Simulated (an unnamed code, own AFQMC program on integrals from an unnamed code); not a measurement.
# ZrS (triplet): AFQMC on the coupled-cluster ladder, def2-TZVPP, part 2 of 2

unnamed code, Gaussian basis, and an in-house AFQMC program on its integrals; all values are calculated; def2-TZVPP, frozen cores.

## Step 7: B3LYP (unrestricted)

in.yaml reads:

```yaml
crystal:
  periodic: [false, false, false]
  atoms:
    - {symbol: Zr, position_ang: [0.000000, 0.000000, 0.000000]}
    - {symbol: S, position_ang: [0.000000, 0.000000, 2.143378]}
basis:
  gaussian: {orbitals: def2-TZVPP}
magnetization: {spin_polarized: true, initial_magnetization: 2}
hamiltonian: {xc: {name: B3LYP}}
```

Command:

```
dft run in.yaml --threads 1 --pin off --events-out ev --progress --plain --max-ram 5632MiB --backend cpu
```

Standard output, shortened:

```text
Functional definition: B3LYP
  name "B3LYP"
  cite "Stephens, Devlin, Chabalowski & Frisch, J. Phys. Chem. 98, 11623 (1994) doi:10.1021/j100096a001"
  cite "Becke, Phys. Rev. A 38, 3098 (1988) doi:10.1103/PhysRevA.38.3098"
  cite "Lee, Yang & Parr, Phys. Rev. B 37, 785 (1988) doi:10.1103/PhysRevB.37.785"
  cite "Vosko, Wilk & Nusair, Can. J. Phys. 58, 1200 (1980) doi:10.1139/p80-159"
[...]
642 factors; their error is unknown
[...]
mean field -12115.98040074 eV, -445.2540672209 hartree, gradient 2.3e-5 eV, S^2 2.008660; 3 other end points of the search recorded, 0 dependent functions left out
reference -12115.98058562 eV, -445.2540740150 hartree; 15, 13 occupied and 83, 85 virtual orbitals, 642 factors
Total energy: -12115.98058562 eV, -445.2540740150 hartree
```

Wall time 3.5 s (1 thread of AMD EPYC 7R13 (Zen 3), shared host); peak memory 1.8 GiB.

From the report: ⟨S²⟩ of the determinant 2.009 (pure triplet: 2.00).

## Step 8: wB97M-V (unrestricted)

Edit in.yaml of step 7 so:

```diff
@@ -8,2 +8,3 @@
 magnetization: {spin_polarized: true, initial_magnetization: 2}
-hamiltonian: {xc: {name: B3LYP}}
+hamiltonian: {xc: {name: wB97M-V}}
+output: {orbitals: {seedname: orbitals}}
```

Launched as before.

Standard output, shortened:

```text
Functional definition: wB97M-V
  name "wB97M-V"
  cite "Mardirossian & Head-Gordon, J. Chem. Phys. 144, 214110 (2016) doi:10.1063/1.4952647"
  cite "Becke, J. Chem. Phys. 107, 8554 (1997) doi:10.1063/1.475007"
  cite "Vydrov & Van Voorhis, J. Chem. Phys. 133, 244103 (2010) doi:10.1063/1.3521275"
  # Of w^i u^j: cxij and so on, Table III.
[...]
  gx(w, u) = 1 - cx + cx01*u + cx10*w
  gss(w, u) = css00 + css04*u^4 + css10*w + css20*w^2 + css43*w^4*u^3
  gos(w, u) = cos00 + cos10*w + (cos20 + cos21*u)*w^2 + (cos60 + cos61*u)*w^6
[...]
      + integral(e_c_pw_mod_opposite_spin*gos(b97_w_opposite, b97_u_opposite)) + vv10(b, c)
621 factors; their error is unknown
130 factors; integrals over basis functions are off by at most 1.4e-4 eV
[...]
mean field -12111.93616091 eV, -445.1054441481 hartree, gradient 4.1e-5 eV, S^2 2.009601; 2 other end points of the search recorded, 0 dependent functions left out
reference -12111.93619996 eV, -445.1054455834 hartree; 15, 13 occupied and 83, 85 virtual orbitals, 621 factors
Total energy: -12111.93619996 eV, -445.1054455834 hartree
```

Wall time 30 s (1 thread of AMD EPYC 7R13 (Zen 3), shared host); peak memory 1.8 GiB.

From the report: ⟨S²⟩ of the determinant 2.010 (pure triplet: 2.00).

## Step 9: B2PLYP (unrestricted)

Edit in.yaml of step 8 so:

```diff
@@ -8,3 +8,3 @@
 magnetization: {spin_polarized: true, initial_magnetization: 2}
-hamiltonian: {xc: {name: wB97M-V}}
-output: {orbitals: {seedname: orbitals}}
+hamiltonian: {xc: {name: B2PLYP}}
+correlation: {electrons: outside_noble_gas}
```

The command is unchanged.

Standard output, shortened:

```text
Functional definition: B2PLYP
  name "B2PLYP"
  cite "Grimme, J. Chem. Phys. 124, 034108 (2006) doi:10.1063/1.2148954"
  cite "Becke, Phys. Rev. A 38, 3098 (1988) doi:10.1103/PhysRevA.38.3098"
  cite "Lee, Yang & Parr, Phys. Rev. B 37, 785 (1988) doi:10.1103/PhysRevB.37.785"
[...]
615 factors; integrals over basis functions are off by at most 1.4e-3 eV
[...]
mean field -12105.01243437 eV, -444.8510018909 hartree, gradient 5.9e-6 eV, S^2 2.015252; 4 other end points of the search recorded, 0 dependent functions left out
9 core orbitals not correlated: weight in the atoms' cores, before any rotation towards them, 0.992 or more for the frozen orbitals, at most 0.005 for the correlated occupied ones
reference -12105.01255010 eV, -444.8510061438 hartree; 6, 4 occupied and 83, 85 virtual orbitals, 615 factors
second order -8.84883159 eV of doubles, -0.00000000 eV of singles
Total energy: -12107.40173463 eV, -444.9388070559 hartree
```

Run time: 6 s. Hardware: 1 thread of AMD EPYC 7R13 (Zen 3), shared host; peak memory 1.8 GiB.

From the report: ⟨S²⟩ of the determinant 2.015 (pure triplet: 2.00).

## Step 10: Phaseless AFQMC, CISD trial on UHF

It reads the integrals that the CCSD(T) run on this determinant wrote.

Command:

```
afqmc ham --method phaseless --trial cisd --walkers 600 --populations 10 --least-time 60 --time-step 0.005 --steps-per-block 50 --equilibration-blocks 40 --max-blocks 4000 --target-error 0.00019 --factor-cut 1e-05 --start spin_pure --seed 306 --release-times 0.24,0.6,1.2,2,3,4.2 --release-step 0.04 --release-every 3 --taylor-order 6
```

Standard output:

```text
orbitals 89  electrons 6 4  factors 609 of 615
reference energy -444.06689757 Eh
CCSD correlation -0.25477286 Eh in 16 cycles, weight of the determinant in the CISD state 0.8502
energy of the start -444.320235 Eh
 block  time / (1/Eh)  mean weight  energy / Eh
     1     0.250  1.0004  -444.318679
     2     0.500  0.9997  -444.322470
     3     0.750  0.9995  -444.329323
     4     1.000  1.0001  -444.330792
     5     1.250  0.9992  -444.331329
     6     1.500  0.9997  -444.334461
     7     1.750  0.9997  -444.335112
     8     2.000  1.0003  -444.335954
     9     2.250  0.9995  -444.337573
    10     2.500  1.0002  -444.338520
    15     3.750  0.9996  -444.345677
    29     7.250  1.0008  -444.343207
    43    10.750  1.0006  -444.340504
    57    14.250  0.9992  -444.339618
    71    17.750  0.9997  -444.344553
    85    21.250  1.0002  -444.337543
    99    24.750  0.9991  -444.341549
   113    28.250  0.9995  -444.339479
   127    31.750  0.9999  -444.341036
   141    35.250  1.0008  -444.342898
   155    38.750  0.9990  -444.340042
   169    42.250  0.9975  -444.342280
   183    45.750  0.9999  -444.338623
   197    49.250  1.0007  -444.342058
   211    52.750  1.0001  -444.344764
   225    56.250  0.9994  -444.343431
   239    59.750  1.0007  -444.336941
   253    63.250  1.0005  -444.339135
   267    66.750  1.0001  -444.337424
   281    70.250  1.0008  -444.342034
   295    73.750  0.9999  -444.340007
   309    77.250  1.0007  -444.340102
   323    80.750  1.0004  -444.338420
   337    84.250  0.9995  -444.338537
   351    87.750  1.0003  -444.337022
   365    91.250  1.0002  -444.335042
   379    94.750  0.9996  -444.339460
   393    98.250  1.0005  -444.334720
   407   101.750  0.9995  -444.340125
   421   105.250  1.0002  -444.340684
   435   108.750  1.0008  -444.337546
   449   112.250  0.9999  -444.340294
   463   115.750  0.9993  -444.340269
   477   119.250  1.0011  -444.341175
   491   122.750  1.0010  -444.340874
   505   126.250  0.9999  -444.340431
   519   129.750  1.0002  -444.341928
   533   133.250  0.9991  -444.343245
   547   136.750  1.0000  -444.340353
   561   140.250  0.9999  -444.345092
error from the spread of 10 populations
released: time / (1/Eh)  energy / Eh  error  mean overlap
  0.24  -444.341528  0.000226  0.9977
  0.60  -444.341908  0.000221  0.9942
  1.20  -444.342323  0.000128  0.9890
  2.00  -444.342500  0.000180  0.9877
  3.00  -444.342946  0.000495  0.9841
  4.20  -444.342864  0.001069  0.9695
energy -444.340940 +/- 0.000214 Eh
```

Hardware: 1 × NVIDIA H100 80GB HBM3 with 2 threads of AMD EPYC 7R13 (Zen 3), shared host.

Energy -12091.1329 ± 0.0058 eV. Caveats: constraint bias not in the error.

## Step 11: Phaseless AFQMC, single-determinant trial on UHF

It reads the integrals that the CCSD(T) run on this determinant wrote.

Command:

```
afqmc ham --method phaseless --trial hf --walkers 600 --populations 10 --least-time 40 --time-step 0.005 --steps-per-block 20 --equilibration-blocks 160 --max-blocks 4000 --target-error 0.0009500000000000001 --factor-cut 1e-05 --start spin_pure --seed 5946 --taylor-order 6
```

Standard output:

```text
orbitals 89  electrons 6 4  factors 609 of 615
reference energy -444.06689757 Eh
CCSD correlation -0.25477286 Eh in 16 cycles, weight of the determinant in the CISD state 0.8502
energy of the start -444.067631 Eh
 block  time / (1/Eh)  mean weight  energy / Eh
     1     0.100  1.0008  -444.119090
     2     0.200  1.0010  -444.159905
     3     0.300  1.0018  -444.188314
     4     0.400  1.0013  -444.209035
     5     0.500  1.0017  -444.229660
     6     0.600  1.0009  -444.247749
     7     0.700  1.0007  -444.255523
     8     0.800  1.0004  -444.267642
     9     0.900  1.0004  -444.271860
    10     1.000  1.0014  -444.282096
    20     2.000  1.0001  -444.316457
    39     3.900  0.9999  -444.331123
    58     5.800  0.9999  -444.350806
    77     7.700  0.9992  -444.344780
    96     9.600  0.9998  -444.359864
   115    11.500  1.0008  -444.339949
   134    13.400  1.0005  -444.342311
   153    15.300  0.9995  -444.327863
   172    17.200  0.9993  -444.341359
   191    19.100  1.0000  -444.343934
   210    21.000  0.9999  -444.348841
   229    22.900  1.0008  -444.324796
   248    24.800  0.9996  -444.340391
   267    26.700  1.0008  -444.334326
   286    28.600  1.0000  -444.325508
   305    30.500  1.0001  -444.344800
   324    32.400  1.0008  -444.348950
   343    34.300  0.9994  -444.340523
   362    36.200  0.9989  -444.332473
   381    38.100  0.9995  -444.340586
   400    40.000  0.9992  -444.339316
   419    41.900  1.0004  -444.335866
   438    43.800  1.0001  -444.339286
   457    45.700  0.9996  -444.322096
   476    47.600  0.9997  -444.331088
   495    49.500  0.9998  -444.341222
   514    51.400  1.0003  -444.337409
   533    53.300  1.0001  -444.343540
   552    55.200  1.0000  -444.325452
   571    57.100  1.0005  -444.342654
   590    59.000  1.0010  -444.334336
   609    60.900  0.9997  -444.330762
   628    62.800  1.0000  -444.327347
   647    64.700  1.0008  -444.352993
   666    66.600  1.0004  -444.324812
   685    68.500  1.0005  -444.334943
   704    70.400  0.9980  -444.343723
   723    72.300  1.0005  -444.343893
   742    74.200  1.0011  -444.341179
   761    76.100  1.0003  -444.332557
   780    78.000  1.0004  -444.340718
error from the spread of 10 populations
energy -444.339316 +/- 0.001851 Eh
```

Energy -12091.0887 ± 0.0504 eV. Caveats: constraint bias not in the error; error above the target.

## Step 12: Free-projection AFQMC, CISD trial on UHF

It reads the integrals that the CCSD(T) run on this determinant wrote.

Command:

```
afqmc ham --method free --trial cisd --walkers 600 --time-step 0.03 --max-blocks 4000 --target-error 0.00038 --factor-cut 1e-05 --seed 161 --times 0,0.21,0.42,0.81,1.2,1.8,2.4,3 --taylor-order 8
```

Standard output:

```text
orbitals 89  electrons 6 4  factors 609 of 615
reference energy -444.06689757 Eh
CCSD correlation -0.25477286 Eh in 16 cycles, weight of the determinant in the CISD state 0.8502
repeat  energy at the last time / Eh  error
    10  -444.343129  0.000901
    20  -444.342188  0.000637
    30  -444.341919  0.000512
    40  -444.342187  0.000439
    50  -444.342157  0.000374
time / (1/Eh)  energy / Eh  error  mean overlap
  0.00  -444.321618  0.000095  1.1763
  0.21  -444.329662  0.000131  1.1765
  0.42  -444.333713  0.000141  1.1783
  0.81  -444.337472  0.000174  1.1824
  1.20  -444.339340  0.000152  1.1893
  1.80  -444.340824  0.000211  1.1975
  2.40  -444.342139  0.000242  1.2003
  3.00  -444.342188  0.000369  1.2175
energy -444.342188 +/- 0.000369 Eh
```

Energy -12091.1669 ± 0.0100 eV. The run doesn't count as converged. Caveats: remainder of the start not in the error; start not forgotten.

## Step 13: AFQMC on the ladder

On the UHF determinant, counted from CCSD(T) (a yardstick, not exact):

| level | energy (eV) | from CCSD(T) (meV) | statistical error (meV) |
| --- | --- | --- | --- |
| HF | -12083.6759 | +7465.2 |  |
| MP2 | -12090.3181 | +823.0 |  |
| CCSD | -12090.6086 | +532.5 |  |
| CCSD(T) | -12091.1411 | 0.0 |  |
| Phaseless AFQMC, CISD trial, step 0.005, 600 walkers | -12091.1329 | +8.1 | 5.8 |
| Phaseless AFQMC, single-determinant trial, step 0.005, 600 walkers | -12091.0887 | +52.3 | 50.4 |

The functionals' totals stand on their own zeros and serve differences with other points: PBE -12110.913 eV; r2SCAN -12115.069 eV; PBE0 -12111.002 eV; B3LYP -12115.981 eV; wB97M-V -12111.936 eV; B2PLYP -12107.402 eV.

## Step 14: Outcome

What follows sums up all 2 parts.

| quantity | value |
| --- | --- |
| Phaseless AFQMC, CISD trial on UHF from CCSD(T) | +8.1 ± 5.8 meV |
| Phaseless AFQMC, single-determinant trial on UHF from CCSD(T) | +52.3 ± 50.4 meV |

On UHF the phaseless walk with the CISD trial lies +8.1 meV from CCSD(T), within three error bars. Error bars are statistical and leave out the constraint, the time step and what remains of the start. Zr carries a core potential, and spin-orbit coupling is left out.
